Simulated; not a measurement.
# AsH₂ (doublet): PBE, BLYP, r2SCAN, B97M-V, PBE0, B3LYP, wB97M-V, B2PLYP over vertical spin and charge gaps, def2-QZVPP, part 2 of 3

Gaussian basis; def2-QZVPP, all electrons in the functionals, frozen cores in the correlation of double hybrids and RPA. Earlier steps stand in the parts before.

## (14) B97M-V, charge 0, doublet

Input file in.yaml:

```yaml
crystal:
  periodic: [false, false, false]
  atoms:
    - {symbol: As, position_ang: [0.000000, -0.028104, 0.000000]}
    - {symbol: H, position_ang: [0.000000, 1.044500, -1.085896]}
    - {symbol: H, position_ang: [0.000000, 1.044492, 1.085904]}
basis:
  gaussian: {orbitals: "def2-QZVPP.json"}
magnetization: {spin_polarized: true, initial_magnetization: 1}
hamiltonian: {xc: {name: B97M-V}}
```

Launch:

```console
> dft run in.yaml --threads 1 --pin off --events-out ev --progress --plain --max-ram 2393MiB
```

Standard output (excerpt; [...] marks lines left out):

```text
Functional definition: B97M-V
  name "B97M-V"
  cite "Mardirossian & Head-Gordon, J. Chem. Phys. 142, 074111 (2015) doi:10.1063/1.4907719"
  cite "Becke, J. Chem. Phys. 107, 8554 (1997) doi:10.1063/1.475007"
  cite "Vydrov & Van Voorhis, J. Chem. Phys. 133, 244103 (2010) doi:10.1063/1.3521275"
  # Of w^i u^j: cxij and so on, Table III.
[...]
  gx(w, u) = cx00 + cx01*u + cx02*u^2 + (cx10 + cx11*u)*w
[...]
  gos(w, u) = cos00 + cos01*u + cos03*u^3 + cos10*w + cos32*w^3*u^2
[...]
      + integral(e_c_pw_mod_opposite_spin*gos(b97_w_opposite, b97_u_opposite)) + vv10(b, c)
619 factors; their error is unknown
[...]
mean field -60862.88684257 eV, -2236.6698371181 hartree, gradient 7.2e-5 eV, S^2 0.755163; 0 other end points of the search recorded, 0 dependent functions left out
reference -60862.88689129 eV, -2236.6698389084 hartree; 18, 17 occupied and 131, 132 virtual orbitals, 619 factors
Total energy: -60862.88689129 eV, -2236.6698389084 hartree
```

Run time: 21 s. Hardware: 1 thread of AMD EPYC, shared host.

From the report: ⟨S²⟩ of the determinant 0.755 (pure doublet: 0.75).

## (15) B97M-V, charge 0, quartet

Edit in.yaml of step 14 so:

```diff
@@ -8,3 +8,3 @@
   gaussian: {orbitals: "def2-QZVPP.json"}
-magnetization: {spin_polarized: true, initial_magnetization: 1}
+magnetization: {spin_polarized: true, initial_magnetization: 3}
 hamiltonian: {xc: {name: B97M-V}}
```

Same command.

Standard output (excerpt; [...] marks lines left out):

```text
Functional definition: B97M-V
  name "B97M-V"
  cite "Mardirossian & Head-Gordon, J. Chem. Phys. 142, 074111 (2015) doi:10.1063/1.4907719"
  cite "Becke, J. Chem. Phys. 107, 8554 (1997) doi:10.1063/1.475007"
  cite "Vydrov & Van Voorhis, J. Chem. Phys. 133, 244103 (2010) doi:10.1063/1.3521275"
  # Of w^i u^j: cxij and so on, Table III.
[...]
  gx(w, u) = cx00 + cx01*u + cx02*u^2 + (cx10 + cx11*u)*w
[...]
  gos(w, u) = cos00 + cos01*u + cos03*u^3 + cos10*w + cos32*w^3*u^2
[...]
      + integral(e_c_pw_mod_opposite_spin*gos(b97_w_opposite, b97_u_opposite)) + vv10(b, c)
619 factors; their error is unknown
[...]
mean field -60856.82426030 eV, -2236.4470413290 hartree, gradient 7.6e-6 eV, S^2 3.753692; 4 other end points of the search recorded, 0 dependent functions left out
reference -60856.82431275 eV, -2236.4470432565 hartree; 19, 16 occupied and 130, 133 virtual orbitals, 619 factors
Total energy: -60856.82431275 eV, -2236.4470432565 hartree
```

Run time: 52 s. Hardware: 1 thread of AMD EPYC, shared host; peak memory 0.3 GiB.

From the report: ⟨S²⟩ of the determinant 3.754 (pure quartet: 3.75).

From charge 0, doublet: +584.9 kJ/mol.

## (16) B97M-V, charge 1, singlet

Edit in.yaml of step 15 so:

```diff
@@ -8,3 +8,3 @@
   gaussian: {orbitals: "def2-QZVPP.json"}
-magnetization: {spin_polarized: true, initial_magnetization: 3}
+total_charge: 1
 hamiltonian: {xc: {name: B97M-V}}
```

The command is unchanged.

Standard output (excerpt; [...] marks lines left out):

```text
Functional definition: B97M-V
  name "B97M-V"
  cite "Mardirossian & Head-Gordon, J. Chem. Phys. 142, 074111 (2015) doi:10.1063/1.4907719"
  cite "Becke, J. Chem. Phys. 107, 8554 (1997) doi:10.1063/1.475007"
  cite "Vydrov & Van Voorhis, J. Chem. Phys. 133, 244103 (2010) doi:10.1063/1.3521275"
  # Of w^i u^j: cxij and so on, Table III.
[...]
  gx(w, u) = cx00 + cx01*u + cx02*u^2 + (cx10 + cx11*u)*w
[...]
  gos(w, u) = cos00 + cos01*u + cos03*u^3 + cos10*w + cos32*w^3*u^2
[...]
      + integral(e_c_pw_mod_opposite_spin*gos(b97_w_opposite, b97_u_opposite)) + vv10(b, c)
619 factors; their error is unknown
[...]
mean field -60853.41881839 eV, -2236.3218936469 hartree, gradient 2.0e-5 eV, S^2 0.000000; 0 other end points of the search recorded, 0 dependent functions left out
reference -60853.41886815 eV, -2236.3218954756 hartree; 17, 17 occupied and 132, 132 virtual orbitals, 619 factors
Total energy: -60853.41886815 eV, -2236.3218954756 hartree
```

It took 15 s on 1 thread of AMD EPYC, shared host.

From charge 0, doublet: +913.5 kJ/mol.

## (17) B97M-V, charge 1, triplet

Edit in.yaml of step 16 so:

```diff
@@ -9,2 +9,3 @@
 total_charge: 1
+magnetization: {spin_polarized: true, initial_magnetization: 2}
 hamiltonian: {xc: {name: B97M-V}}
```

Same command.

Standard output (excerpt; [...] marks lines left out):

```text
Functional definition: B97M-V
  name "B97M-V"
  cite "Mardirossian & Head-Gordon, J. Chem. Phys. 142, 074111 (2015) doi:10.1063/1.4907719"
  cite "Becke, J. Chem. Phys. 107, 8554 (1997) doi:10.1063/1.475007"
  cite "Vydrov & Van Voorhis, J. Chem. Phys. 133, 244103 (2010) doi:10.1063/1.3521275"
  # Of w^i u^j: cxij and so on, Table III.
[...]
  gx(w, u) = cx00 + cx01*u + cx02*u^2 + (cx10 + cx11*u)*w
[...]
  gos(w, u) = cos00 + cos01*u + cos03*u^3 + cos10*w + cos32*w^3*u^2
[...]
      + integral(e_c_pw_mod_opposite_spin*gos(b97_w_opposite, b97_u_opposite)) + vv10(b, c)
619 factors; their error is unknown
[...]
mean field -60851.92795231 eV, -2236.2671053293 hartree, gradient 1.9e-5 eV, S^2 2.002635; 0 other end points of the search recorded, 0 dependent functions left out
reference -60851.92800615 eV, -2236.2671073078 hartree; 18, 16 occupied and 131, 133 virtual orbitals, 619 factors
Total energy: -60851.92800615 eV, -2236.2671073078 hartree
```

Run time: 23 s. Hardware: 1 thread of AMD EPYC, shared host.

From the report: ⟨S²⟩ of the determinant 2.003 (pure triplet: 2.00).

From charge 0, doublet: +1057.4 kJ/mol.

## (18) PBE0, charge 0, doublet

Edit in.yaml of step 17 so:

```diff
@@ -8,4 +8,4 @@
   gaussian: {orbitals: "def2-QZVPP.json"}
-total_charge: 1
-magnetization: {spin_polarized: true, initial_magnetization: 2}
-hamiltonian: {xc: {name: B97M-V}}
+magnetization: {spin_polarized: true, initial_magnetization: 1}
+hamiltonian: {xc: {name: PBE0}}
+output: {orbitals: {seedname: orbitals}}
```

Launched as before.

Standard output (excerpt; [...] marks lines left out):

```text
Functional definition: PBE0
  name "PBE0"
  cite "Adamo & Barone, J. Chem. Phys. 110, 6158 (1999) doi:10.1063/1.478522"
  cite "Perdew, Burke & Ernzerhof, Phys. Rev. Lett. 77, 3865 (1996) doi:10.1103/PhysRevLett.77.3865"
  parent pbe
[...]
688 factors; their error is unknown
[...]
mean field -60866.72017952 eV, -2236.8107096527 hartree, gradient 5.3e-5 eV, S^2 0.755075; 0 other end points of the search recorded, 0 dependent functions left out
reference -60866.72020389 eV, -2236.8107105482 hartree; 18, 17 occupied and 131, 132 virtual orbitals, 688 factors
Total energy: -60866.72020389 eV, -2236.8107105482 hartree
```

It took 11 s on 1 thread of AMD EPYC, shared host; peak memory 0.27 GiB.

From the report: ⟨S²⟩ of the determinant 0.755 (pure doublet: 0.75).

## (19) PBE0, charge 0, quartet

Edit in.yaml of step 18 so:

```diff
@@ -8,3 +8,3 @@
   gaussian: {orbitals: "def2-QZVPP.json"}
-magnetization: {spin_polarized: true, initial_magnetization: 1}
+magnetization: {spin_polarized: true, initial_magnetization: 3}
 hamiltonian: {xc: {name: PBE0}}
```

Launched as before.

Standard output (excerpt; [...] marks lines left out):

```text
Functional definition: PBE0
  name "PBE0"
  cite "Adamo & Barone, J. Chem. Phys. 110, 6158 (1999) doi:10.1063/1.478522"
  cite "Perdew, Burke & Ernzerhof, Phys. Rev. Lett. 77, 3865 (1996) doi:10.1103/PhysRevLett.77.3865"
  parent pbe
[...]
688 factors; their error is unknown
[...]
mean field -60860.74044921 eV, -2236.5909586168 hartree, gradient 1.2e-5 eV, S^2 3.754413; 1 other end points of the search recorded, 0 dependent functions left out
reference -60860.74047606 eV, -2236.5909596037 hartree; 19, 16 occupied and 130, 133 virtual orbitals, 688 factors
Total energy: -60860.74047606 eV, -2236.5909596037 hartree
```

Wall time 20 s (1 thread of AMD EPYC, shared host); peak memory 0.38 GiB.

From the report: ⟨S²⟩ of the determinant 3.754 (pure quartet: 3.75).

From charge 0, doublet: +577.0 kJ/mol.

## (20) PBE0, charge 1, singlet

Edit in.yaml of step 19 so:

```diff
@@ -8,3 +8,3 @@
   gaussian: {orbitals: "def2-QZVPP.json"}
-magnetization: {spin_polarized: true, initial_magnetization: 3}
+total_charge: 1
 hamiltonian: {xc: {name: PBE0}}
```

Same command.

Standard output (excerpt; [...] marks lines left out):

```text
Functional definition: PBE0
  name "PBE0"
  cite "Adamo & Barone, J. Chem. Phys. 110, 6158 (1999) doi:10.1063/1.478522"
  cite "Perdew, Burke & Ernzerhof, Phys. Rev. Lett. 77, 3865 (1996) doi:10.1103/PhysRevLett.77.3865"
  parent pbe
[...]
688 factors; their error is unknown
[...]
mean field -60857.19123935 eV, -2236.4605275603 hartree, gradient 4.3e-5 eV, S^2 0.000000; 0 other end points of the search recorded, 0 dependent functions left out
reference -60857.19126503 eV, -2236.4605285042 hartree; 17, 17 occupied and 132, 132 virtual orbitals, 688 factors
Total energy: -60857.19126503 eV, -2236.4605285042 hartree
```

Wall time 4.5 s (1 thread of AMD EPYC, shared host).

From charge 0, doublet: +919.4 kJ/mol.

## (21) PBE0, charge 1, triplet

Edit in.yaml of step 20 so:

```diff
@@ -9,2 +9,3 @@
 total_charge: 1
+magnetization: {spin_polarized: true, initial_magnetization: 2}
 hamiltonian: {xc: {name: PBE0}}
```

Same command.

Standard output (excerpt; [...] marks lines left out):

```text
Functional definition: PBE0
  name "PBE0"
  cite "Adamo & Barone, J. Chem. Phys. 110, 6158 (1999) doi:10.1063/1.478522"
  cite "Perdew, Burke & Ernzerhof, Phys. Rev. Lett. 77, 3865 (1996) doi:10.1103/PhysRevLett.77.3865"
  parent pbe
[...]
688 factors; their error is unknown
[...]
mean field -60855.84683548 eV, -2236.4111216294 hartree, gradient 2.2e-5 eV, S^2 2.002722; 0 other end points of the search recorded, 0 dependent functions left out
reference -60855.84686342 eV, -2236.4111226561 hartree; 18, 16 occupied and 131, 133 virtual orbitals, 688 factors
Total energy: -60855.84686342 eV, -2236.4111226561 hartree
```

Run time: 8.5 s. Hardware: 1 thread of AMD EPYC, shared host; peak memory 0.26 GiB.

From the report: ⟨S²⟩ of the determinant 2.003 (pure triplet: 2.00).

From charge 0, doublet: +1049.1 kJ/mol.

## (22) B3LYP, charge 0, doublet

Input file in.yaml:

```yaml
crystal:
  periodic: [false, false, false]
  atoms:
    - {symbol: As, position_ang: [0.000000, -0.028104, 0.000000]}
    - {symbol: H, position_ang: [0.000000, 1.044500, -1.085896]}
    - {symbol: H, position_ang: [0.000000, 1.044492, 1.085904]}
basis:
  gaussian: {orbitals: "def2-QZVPP.json"}
magnetization: {spin_polarized: true, initial_magnetization: 1}
hamiltonian: {xc: {name: B3LYP}}
```

Launched as before.

Standard output (excerpt; [...] marks lines left out):

```text
Functional definition: B3LYP
  name "B3LYP"
  cite "Stephens, Devlin, Chabalowski & Frisch, J. Phys. Chem. 98, 11623 (1994) doi:10.1021/j100096a001"
  cite "Becke, Phys. Rev. A 38, 3098 (1988) doi:10.1103/PhysRevA.38.3098"
  cite "Lee, Yang & Parr, Phys. Rev. B 37, 785 (1988) doi:10.1103/PhysRevB.37.785"
  cite "Vosko, Wilk & Nusair, Can. J. Phys. 58, 1200 (1980) doi:10.1139/p80-159"
[...]
661 factors; their error is unknown
[...]
mean field -60875.52012512 eV, -2237.1341016885 hartree, gradient 2.0e-5 eV, S^2 0.753284; 0 other end points of the search recorded, 0 dependent functions left out
reference -60875.52031582 eV, -2237.1341086967 hartree; 18, 17 occupied and 131, 132 virtual orbitals, 661 factors
Total energy: -60875.52031582 eV, -2237.1341086967 hartree
```

It took 13 s on 1 thread of AMD EPYC, shared host; peak memory 0.26 GiB.

From the report: ⟨S²⟩ of the determinant 0.753 (pure doublet: 0.75).

## (23) B3LYP, charge 0, quartet

Edit in.yaml of step 22 so:

```diff
@@ -8,3 +8,3 @@
   gaussian: {orbitals: "def2-QZVPP.json"}
-magnetization: {spin_polarized: true, initial_magnetization: 1}
+magnetization: {spin_polarized: true, initial_magnetization: 3}
 hamiltonian: {xc: {name: B3LYP}}
```

Same command.

Standard output (excerpt; [...] marks lines left out):

```text
Functional definition: B3LYP
  name "B3LYP"
  cite "Stephens, Devlin, Chabalowski & Frisch, J. Phys. Chem. 98, 11623 (1994) doi:10.1021/j100096a001"
  cite "Becke, Phys. Rev. A 38, 3098 (1988) doi:10.1103/PhysRevA.38.3098"
  cite "Lee, Yang & Parr, Phys. Rev. B 37, 785 (1988) doi:10.1103/PhysRevB.37.785"
  cite "Vosko, Wilk & Nusair, Can. J. Phys. 58, 1200 (1980) doi:10.1139/p80-159"
[...]
661 factors; their error is unknown
[...]
mean field -60869.34849732 eV, -2236.9072985502 hartree, gradient 1.6e-5 eV, S^2 3.753352; 1 other end points of the search recorded, 0 dependent functions left out
reference -60869.34869244 eV, -2236.9073057209 hartree; 19, 16 occupied and 130, 133 virtual orbitals, 661 factors
Total energy: -60869.34869244 eV, -2236.9073057209 hartree
```

Wall time 22 s (1 thread of AMD EPYC, shared host); peak memory 0.37 GiB.

From the report: ⟨S²⟩ of the determinant 3.753 (pure quartet: 3.75).

From charge 0, doublet: +595.5 kJ/mol.

## (24) B3LYP, charge 1, singlet

Edit in.yaml of step 23 so:

```diff
@@ -8,3 +8,3 @@
   gaussian: {orbitals: "def2-QZVPP.json"}
-magnetization: {spin_polarized: true, initial_magnetization: 3}
+total_charge: 1
 hamiltonian: {xc: {name: B3LYP}}
```

Launched as before.

Standard output (excerpt; [...] marks lines left out):

```text
Functional definition: B3LYP
  name "B3LYP"
  cite "Stephens, Devlin, Chabalowski & Frisch, J. Phys. Chem. 98, 11623 (1994) doi:10.1021/j100096a001"
  cite "Becke, Phys. Rev. A 38, 3098 (1988) doi:10.1103/PhysRevA.38.3098"
  cite "Lee, Yang & Parr, Phys. Rev. B 37, 785 (1988) doi:10.1103/PhysRevB.37.785"
  cite "Vosko, Wilk & Nusair, Can. J. Phys. 58, 1200 (1980) doi:10.1139/p80-159"
[...]
661 factors; their error is unknown
[...]
mean field -60866.02686594 eV, -2236.7852308483 hartree, gradient 3.1e-5 eV, S^2 0.000000; 0 other end points of the search recorded, 0 dependent functions left out
reference -60866.02705822 eV, -2236.7852379146 hartree; 17, 17 occupied and 132, 132 virtual orbitals, 661 factors
Total energy: -60866.02705822 eV, -2236.7852379146 hartree
```

Wall time 4.3 s (1 thread of AMD EPYC, shared host).

From charge 0, doublet: +916.0 kJ/mol.

## (25) B3LYP, charge 1, triplet

Edit in.yaml of step 24 so:

```diff
@@ -9,2 +9,3 @@
 total_charge: 1
+magnetization: {spin_polarized: true, initial_magnetization: 2}
 hamiltonian: {xc: {name: B3LYP}}
```

Same command.

Standard output (excerpt; [...] marks lines left out):

```text
Functional definition: B3LYP
  name "B3LYP"
  cite "Stephens, Devlin, Chabalowski & Frisch, J. Phys. Chem. 98, 11623 (1994) doi:10.1021/j100096a001"
  cite "Becke, Phys. Rev. A 38, 3098 (1988) doi:10.1103/PhysRevA.38.3098"
  cite "Lee, Yang & Parr, Phys. Rev. B 37, 785 (1988) doi:10.1103/PhysRevB.37.785"
  cite "Vosko, Wilk & Nusair, Can. J. Phys. 58, 1200 (1980) doi:10.1139/p80-159"
[...]
661 factors; their error is unknown
[...]
mean field -60864.47948699 eV, -2236.7283657211 hartree, gradient 1.3e-5 eV, S^2 2.002184; 0 other end points of the search recorded, 0 dependent functions left out
reference -60864.47967310 eV, -2236.7283725602 hartree; 18, 16 occupied and 131, 133 virtual orbitals, 661 factors
Total energy: -60864.47967310 eV, -2236.7283725602 hartree
```

Wall time 8 s (1 thread of AMD EPYC, shared host); peak memory 0.26 GiB.

From the report: ⟨S²⟩ of the determinant 2.002 (pure triplet: 2.00).

From charge 0, doublet: +1065.3 kJ/mol.

(Part 2 of 3 ends here.)
